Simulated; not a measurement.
# Li5Ga4: a trial structure relaxed

Where does Li5Ga4 go from the start given, structure listed in a database for this formula (P-3m1, No. 164)?

Program: an electronic-structure code. Level of theory: DFT PBE, scalar-relativistic, plane waves, PAW. These are calculated values, not measurements.

**1. The starting structure**

It takes space group P-3m1 (No. 164, trigonal). Conventional cell: a = 4.314 Å, b = 4.314 Å, c = 8.219 Å, α = 90.00°, β = 90.00°, γ = 120.00°. Around Li (site symmetry 3m) lie 4 Ga at 2.63 to 2.80 Å and 4 Li at 2.67 to 2.70 Å. Li (site symmetry 3m) is surrounded by 4 Li at 2.64 to 2.70 Å and 4 Ga at 2.66 to 2.72 Å. Li (site symmetry -3m) is surrounded by 6 Li at 2.67 Å and 2 Ga at 2.74 Å. Ga (site symmetry 3m) has 5 Li at 2.63 to 2.80 Å and 3 Ga at 2.65 Å as nearest neighbours. Ga (site symmetry 3m) is surrounded by 4 Ga at 2.65 to 2.74 Å and 4 Li at 2.66 to 2.74 Å.

As a file:

```cif
data_structure
_symmetry_space_group_name_H-M 'P 1'
_symmetry_Int_Tables_number 1
_cell_length_a 4.3140
_cell_length_b 4.3140
_cell_length_c 8.2194
_cell_angle_alpha 90.000
_cell_angle_beta 90.000
_cell_angle_gamma 120.000
_cell_volume 132.48
loop_
_atom_site_label
_atom_site_type_symbol
_atom_site_fract_x
_atom_site_fract_y
_atom_site_fract_z
_atom_site_occupancy
Li1 Li 0.33333 0.66667 0.11853 1
Li2 Li 0.66667 0.33333 0.88147 1
Li3 Li 0.33333 0.66667 0.44687 1
Li4 Li 0.66667 0.33333 0.55313 1
Li5 Li 0.00000 0.00000 0.00000 1
Ga1 Ga 0.33333 0.66667 0.77808 1
Ga2 Ga 0.66667 0.33333 0.22192 1
Ga3 Ga 0.00000 0.00000 0.33340 1
Ga4 Ga 0.00000 0.00000 0.66660 1
```

**2. Quick check of gap, pressure and forces**

Input file input.yaml:

```yaml
crystal:
  lattice:
    - [4.3140488858, 0.0, 0.0]
    - [-2.1570244429, 3.7360759283, 0.0]
    - [0.0, 0.0, 8.21942296]
  atoms:
    - { symbol: Li, position: [0.33333333, 0.66666667, 0.11853441] }
    - { symbol: Li, position: [0.66666667, 0.33333333, 0.88146559] }
    - { symbol: Li, position: [0.33333333, 0.66666667, 0.44686522] }
    - { symbol: Li, position: [0.66666667, 0.33333333, 0.55313478] }
    - { symbol: Li, position: [0.0, 0.0, 0.0] }
    - { symbol: Ga, position: [0.33333333, 0.66666667, 0.77808283] }
    - { symbol: Ga, position: [0.66666667, 0.33333333, 0.22191717] }
    - { symbol: Ga, position: [0.0, 0.0, 0.33339832] }
    - { symbol: Ga, position: [0.0, 0.0, 0.66660168] }
basis:
  ecutwfc: 420
kpoints:
  mp_grid: { grid: [6, 6, 2] }
hamiltonian:
  xc: pbe
scf:
  occupations: { method: gaussian, width: 0.1 }
  lower_state_search: "off"
output:
  forces: true
  stress: true
  eigenvalues: true
```

Started as:

```sh
$ dft run input.yaml --threads 1 --pin off --max-ram 2560MiB --backend cpu --events-out ev --progress --plain --runs-dir out
```

What it wrote, shortened:

```text
Warning: RAYON_NUM_THREADS=1 ignored (pool sized by the plan → 1); use --threads N
[...]
Pseudopotentials: kind: paw
Pseudopotential: Li, paw, valence charge 3, recommended cutoff 420 eV (normal), Li.paw
Pseudopotential: Ga, paw, valence charge 13, recommended cutoff 420 eV (normal), Ga.paw
Functional definition: PBE
[...]
Crystal: 9 atoms, lattice volume = 132.477 Å³
Basis set: ecut = 420 eV, 2613 PW (Γ), exchange–correlation on 60×60×120 points (8 copies of the dense FFT grid, shifted against one another)
Bands: 43, of which v1, the nominal top of the filled ones, is band 34 counted from 1 (33 counted from 0)
Symmetry: 12 space group operations
Space group: P-3m1 (ITA 164), of the structure as read, at distance tolerance 5.1e-5 Å
k-points: 14 of 72
[...]
SCF iter   1: F=—  HF=-16158.485718 eV  |F-HF|=—  |Δ(HF+E_count)|=         —  Δρ=2.53e-3  dr2=1.21e-2  ethr=1.77e-3  ⟨swp⟩=7.6  Hψ=2461  notcnv=0
[...]
SCF iter   7: F=-16158.480407 eV  HF=-16158.480407 eV  |F-HF|=3.82e-9  |Δ(HF+E_count)|=   2.48e-7  Δρ=3.32e-6  dr2=1.45e-8  ethr=1.49e-10  ⟨swp⟩=7.1  Hψ=2580  notcnv=0
[...]
SCF converged after 7 iterations
Free energy (F): -16158.480407 eV
[...]
E sigma→0 (E₀):  -16158.478402 eV
Entropy (-TS):   -0.004010 eV (-0.446 meV/atom)
Fermi energy:    7.055375 eV
[...]
--- Forces (eV/Å), atoms counted from 1 ---
  atom   1  Li    -0.00000000     0.00000000    -0.05417214
  atom   2  Li     0.00000000    -0.00000000     0.05417214
  atom   3  Li     0.00000000    -0.00000000     0.01140182
  atom   4  Li     0.00000000     0.00000000    -0.01140182
  atom   5  Li     0.00000000     0.00000000     0.00000000
  atom   6  Ga     0.00000000    -0.00000000     0.23739156
  atom   7  Ga     0.00000000     0.00000000    -0.23739156
  atom   8  Ga     0.00000000    -0.00000000     0.14587274
[...]
--- Stress (GPa, compression-positive) ---
        1.432040       0.000000       0.000000
        0.000000       1.432040      -0.000000
        0.000000      -0.000000       1.630335
  P = ⅓ Tr σ = 1.4981 GPa (14.981 kbar)
--- Band table (eV; the first three rows and the last of 14) ---
[...]
```

It took 5.5 s on 1 thread of Arm Neoverse V1, shared host; peak memory 0.38 GiB.

From the probe: pressure 1.5 GPa, largest force 0.24 eV/Å, gap on this mesh none (metal). The gap decides the next run's mesh: 12×12×6 points.

[end of part 1 of 2]
